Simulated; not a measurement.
# Ca2SiSe6: one candidate of a structure search, part 3 of 3

The task: take a trial cell of Ca2SiSe6 to zero force and stress.

DFT PBE, scalar-relativistic, plane waves, PAW. Earlier steps stand in the parts before.

## 4. Variant: structure, ecutwfc 250 eV, spin_polarized true

input.yaml reads:

```yaml
crystal:
  lattice:
    - [0.0, 4.7559912979, 4.7559912979]
    - [4.7559912979, 0.0, 4.7559912979]
    - [4.7559912979, 4.7559912979, 0.0]
  atoms:
    - { symbol: Ca, position: [0.75, 0.75, 0.75], spin: 0.2 }
    - { symbol: Ca, position: [0.25, 0.25, 0.25], spin: 0.2 }
    - { symbol: Si, position: [0.5, 0.5, 0.5], spin: 0.2 }
    - { symbol: Se, position: [0.248812203, 0.248812203, 0.751187797], spin: 0.2 }
    - { symbol: Se, position: [0.751187797, 0.751187797, 0.248812203], spin: 0.2 }
    - { symbol: Se, position: [0.751187797, 0.248812203, 0.751187797], spin: 0.2 }
    - { symbol: Se, position: [0.248812203, 0.751187797, 0.248812203], spin: 0.2 }
    - { symbol: Se, position: [0.751187797, 0.248812203, 0.248812203], spin: 0.2 }
    - { symbol: Se, position: [0.248812203, 0.751187797, 0.751187797], spin: 0.2 }
basis:
  ecutwfc: "250 eV"
kpoints:
  mp_grid: { grid: [8, 8, 8] }
hamiltonian:
  xc: pbe
scf:
  occupations: { method: gaussian, width: 0.1 }
output:
  forces: true
  eigenvalues: true
  stress: true
magnetization:
  spin_polarized: true
```

The run is started by

```
dft run input.yaml --threads 1 --pin off --max-ram 2048MiB --backend cpu --events-out ev --progress --plain --runs-dir out
```

The log of the run (excerpt; [...] marks lines left out):

```text
Warning: basis.ecutwfc = 250 eV is below the records' recommended 420 eV, and the density's cutoff is lower with it unless basis.ecutrho_ratio is high enough to keep the records' density cutoff: compare with a run at a higher cutoff
Warning: RAYON_NUM_THREADS=1 ignored (pool sized by the plan → 1); use --threads N
[...]
Pseudopotentials: kind: paw
Pseudopotential: Ca, paw, valence charge 10, recommended cutoff 420 eV (normal), Ca.paw
Pseudopotential: Si, paw, valence charge 4, recommended cutoff 420 eV (normal), Si.paw
Pseudopotential: Se, paw, valence charge 16, recommended cutoff 420 eV (normal), Se.paw
Functional definition: PBE
[...]
Crystal: 9 atoms, lattice volume = 215.156 Å³
[...]
WARN: the starting moments were not kept: the SCF closed with an absolute magnetisation of 9.2e-5 μB, where they sum to 1.8 μB in size (9 sites). That is at most 0.1 of that sum. Measured as dr2_m measures the in/out step, that magnetisation stands 3.1e-10 eV from none, at or under the [...]
Fermi energy:    8.163374 eV
[...]
--- Forces (eV/Å), atoms counted from 1 ---
  atom   1  Ca    -0.00000000     0.00000000     0.00000000
  atom   2  Ca     0.00000000    -0.00000000    -0.00000000
  atom   3  Si     0.00000000    -0.00000000    -0.00000000
  atom   4  Se     0.00000000     0.00000000    -0.02065530
  atom   5  Se     0.00000000     0.00000000     0.02065530
  atom   6  Se    -0.00000000     0.02065530     0.00000000
  atom   7  Se     0.00000000    -0.02065530    -0.00000000
  atom   8  Se    -0.02065530    -0.00000000    -0.00000000
[...]
--- Stress (GPa, compression-positive) ---
       -0.024786      -0.000000       0.000000
       -0.000000      -0.024786      -0.000000
       -0.000000      -0.000000      -0.024786
  P = ⅓ Tr σ = -0.0248 GPa (-0.248 kbar)
--- Band table (eV; the first three rows and the last of 58) ---
[...]
```

Run time: 88 s. Hardware: 1 thread of Arm Neoverse N1, shared host; peak memory 0.64 GiB.

| run | ending | energy change | pressure (GPa) | gap (eV) | force (eV/Å) | cycles | time |
| --- | --- | --- | --- | --- | --- | --- | --- |
| step 3 | converged | 0 | 0.0 | 0.00 | 0.00 | - | 4.8 min |
| variant | converged | +306.9 meV/atom | 0.0 | 0.00 | 0.02 | 15 | 88 s |

The log warns that the cutoff is under what these potentials recommend, so the shift holds truncation error.

## 5. Summary of results

This closing draws on all 3 parts. Changes of volume or cell count from the first structure of part 1.

| quantity | value |
| --- | --- |
| symmetry at the end (tolerance 0.05 Å) | space group Fm-3m (No. 225) |
| conventional cell | a = 9.512 Å, b = 9.512 Å, c = 9.512 Å, α = 90.00°, β = 90.00°, γ = 90.00° |
| volume | 23.91 Å³/atom |
| energy over the elements | -0.62 eV/atom |
| gap on the mesh | none (metal) |

In words: The space group Fm-3m (No. 225) is kept, and the volume per atom shrinks by 4.9 % from the first guess. It lies below the elements, which doesn't yet make it stable: competing phases were not computed in this session. No finished test with a distortion of lower symmetry is shown, so the end may be a saddle point. Spin polarisation is off in the runs that give these values; a magnetic solution could lie lower.
